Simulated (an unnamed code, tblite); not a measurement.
# AlCl2(OMe) (CH3AlCl2O): charged states by level of theory

Aim: the energy of removing and adding an electron for AlCl2(OMe) (CH3AlCl2O), by energy differences, and how well orbital energies stand in for it.

Method: as each input shows; program: unnamed code, Gaussian basis.

Plan: charge +1 doublet, at the geometry of the singlet (PBE0-D4/def2-TZVP, PBE-D4/def2-TZVP, r2SCAN-D4/def2-TZVP, LC-ωPBE(0.10)/def2-TZVP, LC-ωPBE(0.15)/def2-TZVP, LC-ωPBE(0.20)/def2-TZVP, LC-ωPBE(0.30)/def2-TZVP); charge -1 doublet, at the geometry of the singlet (PBE0-D4/def2-TZVPD, PBE-D4/def2-TZVPD, r2SCAN-D4/def2-TZVPD, LC-ωPBE(0.10)/def2-TZVP, LC-ωPBE(0.15)/def2-TZVP, LC-ωPBE(0.20)/def2-TZVP, LC-ωPBE(0.30)/def2-TZVP); the starting singlet's energies come from earlier runs.

## Step 1: The structure

The geometry is that of the singlet, from an earlier relaxation (r2SCAN-D4/def2-SVP).

8 atoms, charge 0, spin multiplicity 1.

Atoms are counted from 1 here; the program's logs count them from 0.

Bond lengths: Al1–Cl2 2.091 Å, Al1–Cl3 2.082 Å, Al1–O4 1.677 Å, O4–C5 1.401 Å, C5–H6 1.104 Å, C5–H7 1.104 Å, C5–H8 1.106 Å. Angles: Cl2–Al1–Cl3 120.2°, Cl2–Al1–O4 121.1°, Cl3–Al1–O4 118.7°, Al1–O4–C5 139.9°, O4–C5–H6 110.1°, O4–C5–H7 110.1°, O4–C5–H8 112.5°, H6–C5–H7 107.7°, H6–C5–H8 108.1°, H7–C5–H8 108.1°.

## Step 2: Charge +1 doublet at the fixed geometry, first pass, PBE0-D4/def2-SVP

in.yaml

```yaml
crystal:
  periodic: [false, false, false]
  atoms:
    - {symbol: Al, position_ang: [0.510142, 1.302306, 0.638320]}
    - {symbol: Cl, position_ang: [2.571445, 0.949774, 0.637956]}
    - {symbol: Cl, position_ang: [-0.246833, 3.088579, 1.394108]}
    - {symbol: O, position_ang: [-0.563568, 0.164361, 0.034592]}
    - {symbol: C, position_ang: [-0.559468, -1.107926, -0.551967]}
    - {symbol: H, position_ang: [-1.038673, -1.068644, -1.545486]}
    - {symbol: H, position_ang: [-1.134588, -1.815172, 0.070648]}
    - {symbol: H, position_ang: [0.461543, -1.513268, -0.678191]}
basis:
  gaussian: {orbitals: def2-SVP}
total_charge: 1
magnetization: {spin_polarized: true, initial_magnetization: 1}
hamiltonian: {xc: pbe0, dispersion: d4}
output: {orbitals: {seedname: orbitals}}
```

Command:

```console
$ dft run in.yaml --threads 4 --pin off --events-out ev --progress --plain --max-ram 3916MiB
```

What it wrote:

```text
Functional definition: PBE0
  name "PBE0"
  cite "Adamo & Barone, J. Chem. Phys. 110, 6158 (1999) doi:10.1063/1.478522"
  cite "Perdew, Burke & Ernzerhof, Phys. Rev. Lett. 77, 3865 (1996) doi:10.1103/PhysRevLett.77.3865"
  parent pbe
  parameter a = 0.25
  parameter kappa = 0.804
  parameter beta = 0.06672455060314922
  exchange = (1 - a)*pbe_x(kappa = kappa, mu = beta*pi^2/3) + a*exact_x
  correlation = pbe_c(beta = beta)
906 factors; integrals over basis functions are off by at most 1.3e-3 eV
mean field evaluation 1: about -34731.4271 eV, gradient 4.9e1 eV
mean field evaluation 2: about -34638.7942 eV, gradient 1.3e2 eV
mean field evaluation 4: about -34738.4923 eV, gradient 2.6e1 eV
mean field evaluation 8: about -34742.1613 eV, gradient 8.5e-1 eV
mean field evaluation 16: about -34742.3583 eV, gradient 1.3e-1 eV
mean field evaluation 32: about -34742.3700 eV, gradient 9.9e-2 eV
mean field evaluation 64: about -34742.2508 eV, gradient 1.9e0 eV
mean field -34742.37009099 eV, -1276.7585516196 hartree, gradient 9.5e-6 eV, S^2 0.756752; 8 other end points of the search recorded, 0 dependent functions left out
reference -34742.37011874 eV, -1276.7585526396 hartree; 32, 31 occupied and 65, 66 virtual orbitals, 906 factors
Total energy: -34742.51731645 eV, -1276.7639620553 hartree
```

Run time: 11 s. Hardware: 4 threads of Arm Neoverse V2, shared host.

Report: HOMO -14.13 eV, LUMO -12.79 eV (over both spins); ⟨S²⟩ 0.757 (pure: 0.75); the next solution that the search met lies 0.004 eV higher.

## Step 3: Charge +1 doublet at the fixed geometry, PBE0-D4/def2-TZVP

start.molden holds the orbitals of an earlier run on this state, given as this run's starting guess.

in.yaml: that of step 2 with these lines changed.

```diff
@@ -12,3 +12,3 @@
 basis:
-  gaussian: {orbitals: def2-SVP}
+  gaussian: {orbitals: def2-TZVP, initial_orbitals: start.molden}
 total_charge: 1
@@ -16,2 +16,3 @@
 hamiltonian: {xc: pbe0, dispersion: d4}
+scf: {omitted_lower_state_checks: [starts]}
 output: {orbitals: {seedname: orbitals}}
```

The command is unchanged.

What it wrote:

```text
Functional definition: PBE0
  name "PBE0"
  cite "Adamo & Barone, J. Chem. Phys. 110, 6158 (1999) doi:10.1063/1.478522"
  cite "Perdew, Burke & Ernzerhof, Phys. Rev. Lett. 77, 3865 (1996) doi:10.1103/PhysRevLett.77.3865"
  parent pbe
  parameter a = 0.25
  parameter kappa = 0.804
  parameter beta = 0.06672455060314922
  exchange = (1 - a)*pbe_x(kappa = kappa, mu = beta*pi^2/3) + a*exact_x
  correlation = pbe_c(beta = beta)
these checks for a lower state are left out or cut short: starts
1278 factors; their error is unknown
mean field evaluation 1: about -34753.4499 eV, gradient 1.3e2 eV
mean field evaluation 2: about -34756.8147 eV, gradient 4.0e0 eV
mean field evaluation 4: about -34756.9782 eV, gradient 2.2e-1 eV
mean field evaluation 8: about -34756.9784 eV, gradient 2.2e-4 eV
mean field evaluation 16: about -34756.9784 eV, gradient 6.2e-6 eV
mean field -34756.97842915 eV, -1277.2953981450 hartree, gradient 6.2e-6 eV, S^2 0.757377; 0 other end points of the search recorded, 0 dependent functions left out
reference -34756.97846132 eV, -1277.2953993274 hartree; 32, 31 occupied and 159, 160 virtual orbitals, 1278 factors
Total energy: -34757.12565902 eV, -1277.3008087431 hartree
Checks for a lower state left out: starts
```

It took 12 s on 4 threads of Arm Neoverse V2, shared host; peak memory 0.96 GiB.

HOMO -14.08 eV, LUMO -12.74 eV (over both spins); ⟨S²⟩ 0.757 (pure: 0.75).

## Step 4: Charge +1 doublet at the fixed geometry, PBE-D4/def2-TZVP

in.yaml: that of step 3 with these lines changed.

```diff
@@ -15,3 +15,3 @@
 magnetization: {spin_polarized: true, initial_magnetization: 1}
-hamiltonian: {xc: pbe0, dispersion: d4}
+hamiltonian: {xc: pbe, dispersion: d4}
 scf: {omitted_lower_state_checks: [starts]}
```

Launched as before.

What it wrote:

```text
Functional definition: PBE
  name "PBE"
  cite "Perdew, Burke & Ernzerhof, Phys. Rev. Lett. 77, 3865 (1996) doi:10.1103/PhysRevLett.77.3865"
  parent pbe
  parameter kappa = 0.804
  parameter beta = 0.06672455060314922
  exchange = pbe_x(kappa = kappa, mu = beta*pi^2/3)
  correlation = pbe_c(beta = beta)
these checks for a lower state are left out or cut short: starts
1234 factors; their error is unknown
mean field evaluation 1: about -34754.5426 eV, gradient 1.0e1 eV
mean field evaluation 2: about -34754.7153 eV, gradient 3.6e-1 eV
mean field evaluation 4: about -34754.7058 eV, gradient 3.0e-1 eV
mean field evaluation 8: about -34754.7072 eV, gradient 2.5e-5 eV
mean field evaluation 16: about -34754.7072 eV, gradient 9.6e-7 eV
mean field -34754.70718685 eV, -1277.2119315299 hartree, gradient 2.1e-6 eV, S^2 0.752096; 0 other end points of the search recorded, 0 dependent functions left out
reference -34754.70722931 eV, -1277.2119330903 hartree; 32, 31 occupied and 159, 160 virtual orbitals, 1234 factors
Total energy: -34754.87796339 eV, -1277.2182074520 hartree
Checks for a lower state left out: starts
```

Wall time 7.5 s (4 threads of Arm Neoverse V2, shared host).

Report: HOMO -13.05 eV, LUMO -13.00 eV (over both spins); ⟨S²⟩ 0.752 (pure: 0.75).

## Step 5: Charge +1 doublet at the fixed geometry, r2SCAN-D4/def2-TZVP

in.yaml: that of step 4 with these lines changed.

```diff
@@ -15,3 +15,3 @@
 magnetization: {spin_polarized: true, initial_magnetization: 1}
-hamiltonian: {xc: pbe, dispersion: d4}
+hamiltonian: {xc: r2scan, dispersion: d4}
 scf: {omitted_lower_state_checks: [starts]}
```

Launched as before.

What it wrote:

```text
Functional definition: r2SCAN
  name "r2SCAN"
  cite "Furness, Kaplan, Ning, Perdew & Sun, J. Phys. Chem. Lett. 11, 8208 (2020) doi:10.1021/acs.jpclett.0c02405"
  cite "Furness, Kaplan, Ning, Perdew & Sun, J. Phys. Chem. Lett. 11, 9248 (2020) doi:10.1021/acs.jpclett.0c03077"
  parent r2scan
  parameter k0 = 0.174
  parameter k1 = 0.065
  parameter a1 = 4.9479
  exchange = r2scan_x(k0 = k0, k1 = k1, a1 = a1)
  correlation = r2scan_c
these checks for a lower state are left out or cut short: starts
1234 factors; their error is unknown
mean field evaluation 1: about -34768.1785 eV, gradient 6.9e0 eV
mean field evaluation 2: about -34768.2371 eV, gradient 1.9e-1 eV
mean field evaluation 4: about -34768.2219 eV, gradient 1.0e-1 eV
mean field evaluation 8: about -34768.2223 eV, gradient 6.7e-4 eV
mean field evaluation 16: about -34768.2223 eV, gradient 2.8e-5 eV
mean field -34768.22228751 eV, -1277.7086023186 hartree, gradient 6.3e-6 eV, S^2 0.754597; 0 other end points of the search recorded, 0 dependent functions left out
reference -34768.22230181 eV, -1277.7086028439 hartree; 32, 31 occupied and 159, 160 virtual orbitals, 1234 factors
Total energy: -34768.26429525 eV, -1277.7101460745 hartree
Checks for a lower state left out: starts
```

Wall time 19 s (4 threads of Arm Neoverse V2, shared host).

From the report: HOMO -13.35 eV, LUMO -13.17 eV (over both spins); ⟨S²⟩ 0.755 (pure: 0.75).

## Step 6: Charge +1 doublet at the fixed geometry, LC-ωPBE(0.10)/def2-TZVP

in.yaml: that of step 5 with these lines changed.

```diff
@@ -15,3 +15,3 @@
 magnetization: {spin_polarized: true, initial_magnetization: 1}
-hamiltonian: {xc: r2scan, dispersion: d4}
+hamiltonian: {xc: {name: LC-wPBE, parameters: {omega: 0.1/bohr}}}
 scf: {omitted_lower_state_checks: [starts]}
```

Same command.

What it wrote:

```text
Functional definition: LC-wPBE
  name "LC-wPBE"
  cite "Vydrov & Scuseria, J. Chem. Phys. 125, 234109 (2006) doi:10.1063/1.2409292"
  cite "Heyd & Scuseria, J. Chem. Phys. 120, 7274 (2004) doi:10.1063/1.1668634"
  cite "Ernzerhof & Perdew, J. Chem. Phys. 109, 3313 (1998) doi:10.1063/1.476928"
  cite "Perdew, Burke & Ernzerhof, Phys. Rev. Lett. 77, 3865 (1996) doi:10.1103/PhysRevLett.77.3865"
  parent pbe
  parameter omega = 0.4/bohr
  exchange = pbe_x_sr(omega) + exact_x_lr(omega)
  correlation = pbe_c
  with omega = 0.1/bohr from the input
these checks for a lower state are left out or cut short: starts
1234 factors; their error is unknown
79 factors; integrals over basis functions are off by at most 3.7e-7 eV
mean field evaluation 1: about -34757.2920 eV, gradient 1.1e1 eV
mean field evaluation 2: about -34757.4567 eV, gradient 3.2e-1 eV
mean field evaluation 4: about -34757.4460 eV, gradient 2.8e-1 eV
mean field evaluation 8: about -34757.4472 eV, gradient 1.9e-5 eV
mean field -34757.44723150 eV, -1277.3126263137 hartree, gradient 9.0e-6 eV, S^2 0.752451; 0 other end points of the search recorded, 0 dependent functions left out
reference -34757.44723164 eV, -1277.3126263187 hartree; 32, 31 occupied and 159, 160 virtual orbitals, 1234 factors
Total energy: -34757.44723164 eV, -1277.3126263187 hartree
Checks for a lower state left out: starts
```

It took 12 s on 4 threads of Arm Neoverse V2, shared host.

From the report: HOMO -14.51 eV, LUMO -11.77 eV (over both spins); ⟨S²⟩ 0.752 (pure: 0.75).

## Step 7: Charge +1 doublet at the fixed geometry, LC-ωPBE(0.15)/def2-TZVP

in.yaml: that of step 6 with these lines changed.

```diff
@@ -15,3 +15,3 @@
 magnetization: {spin_polarized: true, initial_magnetization: 1}
-hamiltonian: {xc: {name: LC-wPBE, parameters: {omega: 0.1/bohr}}}
+hamiltonian: {xc: {name: LC-wPBE, parameters: {omega: 0.15/bohr}}}
 scf: {omitted_lower_state_checks: [starts]}
```

Launched as before.

What it wrote:

```text
Functional definition: LC-wPBE
  name "LC-wPBE"
  cite "Vydrov & Scuseria, J. Chem. Phys. 125, 234109 (2006) doi:10.1063/1.2409292"
  cite "Heyd & Scuseria, J. Chem. Phys. 120, 7274 (2004) doi:10.1063/1.1668634"
  cite "Ernzerhof & Perdew, J. Chem. Phys. 109, 3313 (1998) doi:10.1063/1.476928"
  cite "Perdew, Burke & Ernzerhof, Phys. Rev. Lett. 77, 3865 (1996) doi:10.1103/PhysRevLett.77.3865"
  parent pbe
  parameter omega = 0.4/bohr
  exchange = pbe_x_sr(omega) + exact_x_lr(omega)
  correlation = pbe_c
  with omega = 0.15/bohr from the input
these checks for a lower state are left out or cut short: starts
1234 factors; their error is unknown
125 factors; integrals over basis functions are off by at most 1.7e-6 eV
mean field evaluation 1: about -34757.6613 eV, gradient 1.0e1 eV
mean field evaluation 2: about -34757.7910 eV, gradient 2.3e-1 eV
mean field evaluation 4: about -34757.7855 eV, gradient 1.7e-1 eV
mean field evaluation 8: about -34757.7866 eV, gradient 2.2e-3 eV
mean field evaluation 16: about -34757.7866 eV, gradient 6.1e-6 eV
mean field -34757.78656537 eV, -1277.3250966036 hartree, gradient 6.1e-6 eV, S^2 0.753236; 0 other end points of the search recorded, 0 dependent functions left out
reference -34757.78656543 eV, -1277.3250966056 hartree; 32, 31 occupied and 159, 160 virtual orbitals, 1234 factors
Total energy: -34757.78656543 eV, -1277.3250966056 hartree
Checks for a lower state left out: starts
```

It took 10 s on 4 threads of Arm Neoverse V2, shared host.

HOMO -15.03 eV, LUMO -11.50 eV (over both spins); ⟨S²⟩ 0.753 (pure: 0.75).

## Step 8: Charge +1 doublet at the fixed geometry, LC-ωPBE(0.20)/def2-TZVP

in.yaml: that of step 7 with these lines changed.

```diff
@@ -15,3 +15,3 @@
 magnetization: {spin_polarized: true, initial_magnetization: 1}
-hamiltonian: {xc: {name: LC-wPBE, parameters: {omega: 0.15/bohr}}}
+hamiltonian: {xc: {name: LC-wPBE, parameters: {omega: 0.2/bohr}}}
 scf: {omitted_lower_state_checks: [starts]}
```

Same command.

What it wrote:

```text
Functional definition: LC-wPBE
  name "LC-wPBE"
  cite "Vydrov & Scuseria, J. Chem. Phys. 125, 234109 (2006) doi:10.1063/1.2409292"
  cite "Heyd & Scuseria, J. Chem. Phys. 120, 7274 (2004) doi:10.1063/1.1668634"
  cite "Ernzerhof & Perdew, J. Chem. Phys. 109, 3313 (1998) doi:10.1063/1.476928"
  cite "Perdew, Burke & Ernzerhof, Phys. Rev. Lett. 77, 3865 (1996) doi:10.1103/PhysRevLett.77.3865"
  parent pbe
  parameter omega = 0.4/bohr
  exchange = pbe_x_sr(omega) + exact_x_lr(omega)
  correlation = pbe_c
  with omega = 0.2/bohr from the input
these checks for a lower state are left out or cut short: starts
1234 factors; their error is unknown
176 factors; integrals over basis functions are off by at most 3.1e-6 eV
mean field evaluation 1: about -34758.1041 eV, gradient 1.0e1 eV
mean field evaluation 2: about -34758.2074 eV, gradient 1.4e-1 eV
mean field evaluation 4: about -34758.1980 eV, gradient 6.2e-2 eV
mean field evaluation 8: about -34758.1981 eV, gradient 3.6e-4 eV
mean field -34758.19814705 eV, -1277.3402219514 hartree, gradient 8.0e-6 eV, S^2 0.754361; 0 other end points of the search recorded, 0 dependent functions left out
reference -34758.19814708 eV, -1277.3402219525 hartree; 32, 31 occupied and 159, 160 virtual orbitals, 1234 factors
Total energy: -34758.19814708 eV, -1277.3402219525 hartree
Checks for a lower state left out: starts
```

Run time: 9.5 s. Hardware: 4 threads of Arm Neoverse V2, shared host; peak memory 0.55 GiB.

Report: HOMO -15.39 eV, LUMO -11.41 eV (over both spins); ⟨S²⟩ 0.754 (pure: 0.75).

## Step 9: Charge +1 doublet at the fixed geometry, LC-ωPBE(0.30)/def2-TZVP

in.yaml: that of step 8 with these lines changed.

```diff
@@ -15,3 +15,3 @@
 magnetization: {spin_polarized: true, initial_magnetization: 1}
-hamiltonian: {xc: {name: LC-wPBE, parameters: {omega: 0.2/bohr}}}
+hamiltonian: {xc: {name: LC-wPBE, parameters: {omega: 0.3/bohr}}}
 scf: {omitted_lower_state_checks: [starts]}
```

Launched as before.

What it wrote:

```text
Functional definition: LC-wPBE
  name "LC-wPBE"
  cite "Vydrov & Scuseria, J. Chem. Phys. 125, 234109 (2006) doi:10.1063/1.2409292"
  cite "Heyd & Scuseria, J. Chem. Phys. 120, 7274 (2004) doi:10.1063/1.1668634"
  cite "Ernzerhof & Perdew, J. Chem. Phys. 109, 3313 (1998) doi:10.1063/1.476928"
  cite "Perdew, Burke & Ernzerhof, Phys. Rev. Lett. 77, 3865 (1996) doi:10.1103/PhysRevLett.77.3865"
  parent pbe
  parameter omega = 0.4/bohr
  exchange = pbe_x_sr(omega) + exact_x_lr(omega)
  correlation = pbe_c
  with omega = 0.3/bohr from the input
these checks for a lower state are left out or cut short: starts
1234 factors; their error is unknown
273 factors; integrals over basis functions are off by at most 3.4e-5 eV
mean field evaluation 1: about -34759.0601 eV, gradient 9.9e0 eV
mean field evaluation 2: about -34759.1969 eV, gradient 3.5e-1 eV
mean field evaluation 4: about -34759.2386 eV, gradient 4.9e-2 eV
mean field evaluation 8: about -34759.2301 eV, gradient 4.4e-2 eV
mean field evaluation 16: about -34759.2301 eV, gradient 2.1e-5 eV
mean field -34759.23014701 eV, -1277.3781472501 hartree, gradient 9.9e-6 eV, S^2 0.754481; 0 other end points of the search recorded, 0 dependent functions left out
reference -34759.23014702 eV, -1277.3781472505 hartree; 32, 31 occupied and 159, 160 virtual orbitals, 1234 factors
Total energy: -34759.23014702 eV, -1277.3781472505 hartree
Checks for a lower state left out: starts
```

Run time: 11 s. Hardware: 4 threads of Arm Neoverse V2, shared host; peak memory 0.6 GiB.

HOMO -15.89 eV, LUMO -11.31 eV (over both spins); ⟨S²⟩ 0.754 (pure: 0.75).

## Step 10: Vertical ionisation energy

Charged state less starting state, singlet to doublet; the starting state's energies are those of its earlier runs.

```csv
level,vertical ionisation energy (eV),time
PBE-D4/def2-TZVP,+10.19,8.9 s
r2SCAN-D4/def2-TZVP,+10.43,22 s
PBE0-D4/def2-TZVP,+10.76,14 s
```

Times add the two runs; a level without a time comes out of a correlated run.

Beside −ε(HOMO) of the starting state:

```csv
level,−ε(HOMO) (eV),by difference (eV),mismatch (eV)
PBE-D4/def2-TZVP,7.10,10.19,-3.09
r2SCAN-D4/def2-TZVP,7.43,10.43,-2.99
PBE0-D4/def2-TZVP,8.63,10.76,-2.12
```

Tuning ω of LC-ωPBE, so that −ε(HOMO) meets the ionisation energy:

```csv
ω (1/bohr),−ε(HOMO) (eV),by difference (eV)
0.1,8.59,10.29
0.15,9.25,10.47
0.2,9.83,10.69
0.3,10.78,11.04
```

## Step 11: Charge -1 doublet at the fixed geometry, first pass, PBE0-D4/def2-SVP

in.yaml: that of step 9 with these lines changed.

```diff
@@ -12,7 +12,6 @@
 basis:
-  gaussian: {orbitals: def2-TZVP, initial_orbitals: start.molden}
-total_charge: 1
+  gaussian: {orbitals: def2-SVP}
+total_charge: -1
 magnetization: {spin_polarized: true, initial_magnetization: 1}
-hamiltonian: {xc: {name: LC-wPBE, parameters: {omega: 0.3/bohr}}}
-scf: {omitted_lower_state_checks: [starts]}
+hamiltonian: {xc: pbe0, dispersion: d4}
 output: {orbitals: {seedname: orbitals}}
```

The command is unchanged.

What it wrote:

```text
Functional definition: PBE0
  name "PBE0"
  cite "Adamo & Barone, J. Chem. Phys. 110, 6158 (1999) doi:10.1063/1.478522"
  cite "Perdew, Burke & Ernzerhof, Phys. Rev. Lett. 77, 3865 (1996) doi:10.1103/PhysRevLett.77.3865"
  parent pbe
  parameter a = 0.25
  parameter kappa = 0.804
  parameter beta = 0.06672455060314922
  exchange = (1 - a)*pbe_x(kappa = kappa, mu = beta*pi^2/3) + a*exact_x
  correlation = pbe_c(beta = beta)
906 factors; integrals over basis functions are off by at most 1.3e-3 eV
mean field evaluation 1: about -34750.2926 eV, gradient 1.9e1 eV
mean field evaluation 2: about -34748.3122 eV, gradient 3.0e1 eV
mean field evaluation 4: about -34751.9474 eV, gradient 1.4e0 eV
mean field evaluation 8: about -34752.1415 eV, gradient 1.1e-1 eV
mean field evaluation 16: about -34752.1416 eV, gradient 1.2e-4 eV
mean field -34752.14162849 eV, -1277.1176489993 hartree, gradient 2.5e-5 eV, S^2 0.753864; 2 other end points of the search recorded, 0 dependent functions left out
reference -34752.14166452 eV, -1277.1176503235 hartree; 33, 32 occupied and 64, 65 virtual orbitals, 906 factors
Total energy: -34752.32263512 eV, -1277.1243008703 hartree
```

Wall time 2.9 s (4 threads of Arm Neoverse V2, shared host).

From the report: HOMO 2.64 eV, LUMO 4.36 eV (over both spins); ⟨S²⟩ 0.754 (pure: 0.75). Doubts: highest occupied level lies above zero.

## Step 12: Charge -1 doublet at the fixed geometry, PBE0-D4/def2-TZVPD

in.yaml: that of step 11 with these lines changed.

```diff
@@ -12,3 +12,3 @@
 basis:
-  gaussian: {orbitals: def2-SVP}
+  gaussian: {orbitals: def2-TZVPD, initial_orbitals: start.molden}
 total_charge: -1
@@ -16,2 +16,3 @@
 hamiltonian: {xc: pbe0, dispersion: d4}
+scf: {omitted_lower_state_checks: [starts]}
 output: {orbitals: {seedname: orbitals}}
```

Same command.

What it wrote:

```text
Functional definition: PBE0
  name "PBE0"
  cite "Adamo & Barone, J. Chem. Phys. 110, 6158 (1999) doi:10.1063/1.478522"
  cite "Perdew, Burke & Ernzerhof, Phys. Rev. Lett. 77, 3865 (1996) doi:10.1103/PhysRevLett.77.3865"
  parent pbe
  parameter a = 0.25
  parameter kappa = 0.804
  parameter beta = 0.06672455060314922
  exchange = (1 - a)*pbe_x(kappa = kappa, mu = beta*pi^2/3) + a*exact_x
  correlation = pbe_c(beta = beta)
these checks for a lower state are left out or cut short: starts
1421 factors; their error is unknown
mean field evaluation 1: about -34762.7802 eV, gradient 1.3e2 eV
mean field evaluation 2: about -34766.9011 eV, gradient 6.0e0 eV
mean field evaluation 4: about -34767.6371 eV, gradient 3.1e-2 eV
mean field evaluation 8: about -34767.7023 eV, gradient 2.4e-5 eV
mean field -34767.70226127 eV, -1277.6894917067 hartree, gradient 2.4e-5 eV, S^2 0.752309; 0 other end points of the search recorded, 0 dependent functions left out
reference -34767.70230013 eV, -1277.6894931347 hartree; 33, 32 occupied and 206, 207 virtual orbitals, 1421 factors
Total energy: -34767.88327073 eV, -1277.6961436815 hartree
Checks for a lower state left out: starts
```

Wall time 9 s (4 threads of Arm Neoverse V2, shared host); peak memory 0.95 GiB.

Report: HOMO 1.32 eV, LUMO 2.84 eV (over both spins); ⟨S²⟩ 0.752 (pure: 0.75). Doubts: highest occupied level lies above zero.

[end of part 1 of 2]
